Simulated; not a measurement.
# SrIF: a test of stability by relaxation

The task, for SrIF: disturb the structure and relax it again.

Method: DFT LDA, scalar-relativistic, plane waves, PAW.

**1. Starting point**

It takes space group P4/nmm (No. 129, tetragonal). The conventional cell has a = 4.156 Å, b = 4.156 Å, c = 8.522 Å, α = 90.00°, β = 90.00°, γ = 90.00°. Around Sr (site symmetry 4mm) lie 4 F at 2.45 Å and 4 I at 3.33 Å. Around I (site symmetry 4mm) lie 4 Sr at 3.33 Å. Around F (site symmetry -4m2) lie 4 Sr at 2.45 Å.

Coordinates:

```
CELL_PARAMETERS angstrom
4.15598 0.00000 0.00000
0.00000 4.15598 0.00000
0.00000 0.00000 8.52158
ATOMIC_POSITIONS crystal
Sr 0.50000 0.00000 0.15263
Sr 0.00000 0.50000 0.84737
I 0.50000 0.00000 0.66344
I 0.00000 0.50000 0.33656
F 0.50000 0.50000 0.00000
F 0.00000 0.00000 0.00000
```

It goes back to a database entry, which need not be the stable form.

It is the result of an earlier relaxation at this level (volume 24.53 Å³/atom; gap on the mesh: 4.16 eV).

**2. Zero of energy**

Reference values: F = -23199.8480 eV; pressure 0.00 GPa; largest force 0.003 eV/Å; gap on the mesh 4.16 eV. It was computed beforehand with the settings of the runs below.

**3. The disturbance**

All atoms moved at random, sigma 0.15 Å a component. Displacements in the unstrained cell:

```
atom  ux (Å)  uy (Å)  uz (Å)
 Sr1   0.105  -0.177  -0.199
 Sr2  -0.019   0.122   0.153
  I3  -0.212  -0.148   0.271
  I4  -0.052   0.012  -0.264
  F5   0.148   0.112   0.090
  F6   0.030   0.078  -0.052
```

**4. The disturbed cell, one point**

File input.yaml:

```yaml
crystal:
  lattice:
    - [4.1559808295, 0.0, 0.0]
    - [0.0, 4.1559808295, 0.0]
    - [0.0, 0.0, 8.5215772708]
  atoms:
    - { symbol: Sr, position: [0.5253719526, -0.0425699456, 0.1292881246] }
    - { symbol: Sr, position: [-0.0046104687, 0.5294155362, 0.8653325401] }
    - { symbol: I, position: [0.4490508046, -0.035628491, 0.6952957553] }
    - { symbol: I, position: [-0.0125327329, 0.502988578, 0.305610658] }
    - { symbol: F, position: [0.5355856586, 0.5270555485, 0.0105710268] }
    - { symbol: F, position: [0.0071347858, 0.0187387738, -0.0060981049] }
basis:
  ecutwfc: 420
kpoints:
  mp_grid: { grid: [6, 6, 4] }
hamiltonian:
  xc: lda
scf:
  occupations: { method: gaussian, width: 0.05 }
output:
  forces: true
  stress: true
  eigenvalues: true
```

The run is started by

```bash
$ dft run input.yaml --threads 1 --pin off --max-ram 2560MiB --backend cpu --events-out ev --progress --plain --runs-dir out
```

The program printed (excerpt; [...] marks lines left out):

```text
Warning: RAYON_NUM_THREADS=1 ignored (pool sized by the plan → 1); use --threads N
[...]
Pseudopotentials: kind: paw
Pseudopotential: Sr, paw, valence charge 10, recommended cutoff 420 eV (normal), Sr.paw
Pseudopotential: I, paw, valence charge 17, recommended cutoff 420 eV (normal), I.paw
Pseudopotential: F, paw, valence charge 7, recommended cutoff 420 eV (normal), F.paw
Functional definition: SPW92
[...]
Crystal: 6 atoms, lattice volume = 147.186 Å³
Basis set: ecut = 420 eV, 2821 PW (Γ)
Bands: 41, of which v1, the nominal top of the filled ones, is band 34 counted from 1 (33 counted from 0)
Symmetry: 1 space group operations
Space group: P1 (ITA 1), of the structure as read, at distance tolerance 5.3e-5 Å
k-points: 76 of 144 (time reversal used)
[...]
SCF iter   1: F=—  HF=-23198.837906 eV  |F-HF|=—  |Δ(HF+E_count)|=         —  Δρ=1.08e-2  dr2=1.11e-1  ethr=1.77e-3  ⟨swp⟩=10.6  Hψ=17833  notcnv=0
[...]
SCF iter   8: F=-23198.808008 eV  HF=-23198.808008 eV  |F-HF|=4.94e-9  |Δ(HF+E_count)|=   1.54e-8  Δρ=2.66e-6  dr2=1.13e-8  ethr=1.47e-10  ⟨swp⟩=11.1  Hψ=15071  notcnv=0
[...]
SCF converged after 8 iterations
Free energy (F): -23198.808008 eV
[...]
E sigma→0 (E₀):  -23198.808008 eV
Fermi energy:    8.652424 eV
[...]
--- Forces (eV/Å), atoms counted from 1 ---
  atom   1  Sr    -0.79539547     3.14873034     2.05167380
  atom   2  Sr     0.20757301    -1.15442361    -0.67701558
  atom   3  I      0.73600075     0.79097684    -0.92813083
  atom   4  I      0.47061600    -0.32648054     0.73705767
  atom   5  F     -0.82324066    -2.55768963    -1.34697953
  atom   6  F      0.20445817     0.09888828     0.16336004
[...]
--- Stress (GPa, compression-positive) ---
        5.797632       0.231004      -1.937466
        0.231004       8.543302       1.937652
       -1.937466       1.937652       6.858551
  P = ⅓ Tr σ = 7.0665 GPa (70.665 kbar)
--- Band table (eV; the first three rows and the last of 76) ---
[...]
```

Run time: 73 s. Hardware: 1 thread of Intel Xeon at 2.50GHz (Skylake/Cascade Lake), shared host; peak memory 0.58 GiB.

**5. The same system, input altered**

Edit input.yaml of step 4 so:

```diff
@@ -2,5 +2,5 @@
   lattice:
-    - [4.1559808295, 0.0, 0.0]
-    - [0.0, 4.1559808295, 0.0]
-    - [0.0, 0.0, 8.5215772708]
+    - [2.19924947, 0.0, 0.0]
+    - [0.0, 2.19924947, 0.0]
+    - [0.0, 0.0, 4.5094227]
   atoms:
@@ -20,5 +20,6 @@
   occupations: { method: gaussian, width: 0.05 }
+  max_iter: 60
 output:
   forces: true
+  eigenvalues: true
   stress: true
-  eigenvalues: true
```

The run is started by

```bash
$ dft run input.yaml --threads 1 --pin off --max-ram 2560MiB --backend cpu --events-out ev --progress --plain --runs-dir out
```

The program printed (excerpt; [...] marks lines left out):

```text
Warning: RAYON_NUM_THREADS=1 ignored (pool sized by the plan → 1); use --threads N
[...]
[... 5 set-up lines as earlier in the session ...]
[...]
Crystal: 6 atoms, lattice volume = 21.811 Å³
Basis set: ecut = 420 eV, 419 PW (Γ)
Bands: 41, of which v1, the nominal top of the filled ones, is band 34 counted from 1 (33 counted from 0)
[... 1 set-up line as earlier in the session ...]
Space group: P1 (ITA 1), of the structure as read, at distance tolerance 2.8e-5 Å
k-points: 76 of 144 (time reversal used)
[...]
SCF iter   1: F=—  HF=-36226.167810 eV  |F-HF|=—  |Δ(HF+E_count)|=         —  Δρ=7.06e0  dr2=3.51e4  ethr=1.77e-3  ⟨swp⟩=93.0  Hψ=139569  notcnv=91  defer=660
[...]
SCF iter  16: F=-22746.787207 eV  HF=-22746.787207 eV  |F-HF|=1.20e-8  |Δ(HF+E_count)|=   2.93e-8  Δρ=6.46e-6  dr2=1.32e-8  ethr=1.47e-10  ⟨swp⟩=25.2  Hψ=23794  notcnv=0
[...]
SCF converged after 16 iterations
Free energy (F): -22746.787207 eV
[...]
E sigma→0 (E₀):  -22746.786645 eV
Entropy (-TS):   -0.001124 eV (-0.187 meV/atom)
Fermi energy:    74.410836 eV
[...]
--- Forces (eV/Å), atoms counted from 1 ---
  atom   1  Sr   -41.89877845    89.69328099   141.06963121
  atom   2  Sr     2.70182058   -54.65097841  -120.90555761
  atom   3  I     31.05674304    41.29433271  -138.49933223
  atom   4  I     22.59881828   -26.47221688   131.78981482
  atom   5  F    -25.32291414   -77.33891205   -18.39784995
  atom   6  F     10.86436958    27.47447936     4.94317835
[...]
--- Stress (GPa, compression-positive) ---
     5866.134330      -1.992860    -245.368867
       -1.992857    6143.895467     -35.058702
     -245.368859     -35.058683    4926.206867
  P = ⅓ Tr σ = 5645.4122 GPa (56454.122 kbar)
--- Band table (eV; the first three rows and the last of 76) ---
[...]
```

Wall time 2.4 min (1 thread of Intel Xeon at 2.50GHz (Skylake/Cascade Lake), shared host); peak memory 0.36 GiB.

**6. A look at that input**

This run ends as converged. It gives a pressure of 5645 GPa and a largest force of 172.3 eV/Å, far from the sound run.

A unit slip has squeezed all distances to about half. The shortest distance in the input is 1.09 Å, between atoms 1 (Sr) and 5 (F).

The cure: remove the wrong conversion.

| run | ending | energy change | pressure (GPa) | gap (eV) | force (eV/Å) | cycles | time |
| --- | --- | --- | --- | --- | --- | --- | --- |
| step 4 | converged | 0 | 7.1 | 4.45 | 3.84 | 8 | 73 s |
| altered | converged | +75.34 eV/atom | 5645.4 | 0.00 | 172.34 | 16 | 2.4 min |

Changing the structure moves the energy by +75.34 eV/atom, and the pressure goes from 7.1 to 5645.4 GPa, the gap on the mesh closes (it was 4.45 eV) and the largest force goes from 3.84 to 172.34 eV/Å. Cost: 16 SCF cycles against 8, 2.4 min against 73 s.

**7. Relaxing from there**

Edit input.yaml of step 4 so:

```diff
@@ -24 +24,5 @@
   eigenvalues: true
+relax:
+  adjacent_minimum: "off"
+  f_tol: 0.01
+  max_steps: 80
```

The run is started by

```bash
$ dft run input.yaml --threads 1 --pin off --max-ram 2560MiB --backend cpu --events-out ev --progress --plain --runs-dir out
```

The program printed (excerpt; [...] marks lines left out):

```text
Warning: output.stress: scf.convergence.dr2_threshold = 1e-7 eV (the SCF's general default) is looser than the 6e-10 eV advised for a printed stress (1e-10 eV for each atom of the cell: 6). What an SCF threshold leaves in a stress goes as its square root, and in the free energy as the [...]
Warning: RAYON_NUM_THREADS=1 ignored (pool sized by the plan → 1); use --threads N
[...]
[... 5 set-up lines as earlier in the session ...]
[...]
Crystal: 6 atoms, lattice volume = 147.186 Å³
Basis set: ecut = 420 eV, 2821 PW (Γ)
Bands: 41, of which v1, the nominal top of the filled ones, is band 34 counted from 1 (33 counted from 0)
[... 2 set-up lines as earlier in the session ...]
k-points: 76 of 144 (time reversal used)
[...]
  atom   3  I     -0.00016572    -0.00083539    -0.00030480
  atom   4  I      0.00009010     0.00035936     0.00073653
  atom   5  F     -0.00174710     0.00269937    -0.00162951
  atom   6  F      0.00117174    -0.00298245    -0.00053474
[...]
--- Stress (GPa, compression-positive) ---
       -0.009186      -0.000001       0.001376
       -0.000001      -0.008396       0.004553
        0.001376       0.004553      -0.043332
  P = ⅓ Tr σ = -0.0203 GPa (-0.203 kbar)
--- Band table (eV; the first three rows and the last of 76) ---
[...]
--- Relaxed structure (6 steps of the walk, 6 accepted, 0 SCFs on fresh bases) ---
  F+E_penalty+E_count = -23199.84803789 eV   max|allowed force component| = 6.172e-3 eV/Å
  atoms:
    - { symbol: Sr, position: [0.49993054281307425, -0.00016293607209642646, 0.1527549076478042] }
    - { symbol: Sr, position: [4.8380270153224905e-5, 0.5001322314475949, 0.8472238531198264] }
    - { symbol: I, position: [0.5000405786894468, 0.0001490699998534282, 0.663265795003479] }
    - { symbol: I, position: [-4.35660140951973e-5, 0.49988359911434055, 0.3367264373047719] }
    - { symbol: F, position: [0.5000928007297007, 0.4998338398319718, 3.094808290962502e-5] }
    - { symbol: F, position: [-6.873648827968501e-5, 0.00016419557833586773, -1.9412587912537224e-6] }
```

It took 7.6 min on 1 thread of Intel Xeon at 2.50GHz (Skylake/Cascade Lake), shared host; peak memory 0.61 GiB.

Step by step:

```csv
step,E - E(step 1) (eV/cell),largest force component (eV/Å)
1,0.0000,3.1490
2,-0.8174,1.0621
3,-1.0373,0.0960
4,-1.0395,0.0480
5,-1.0400,0.0062
6,-1.0400,0.0062
```

Step 1 is the start.

**8. Results**

```
                                              quantity                                         value
                               cost of the disturbance                                173.3 meV/atom
             end of the relaxation, from the reference                                 +0.0 meV/atom
                                     final space group   P4/nmm (tolerance 0.05 Å; reference P4/nmm)
step 5, run with an altered structure (against step 4)  converged, 16 SCF cycles; not a sound result
```

In words: The relaxation returns to the undisturbed structure, within 1.5 meV/atom: a sign of a true local minimum against this disturbance. These runs have no spin-orbit coupling; with I it would split and shift bands. Layers here are held mostly by dispersion, which this level lacks, so their spacing and the stiffness across them are unreliable.
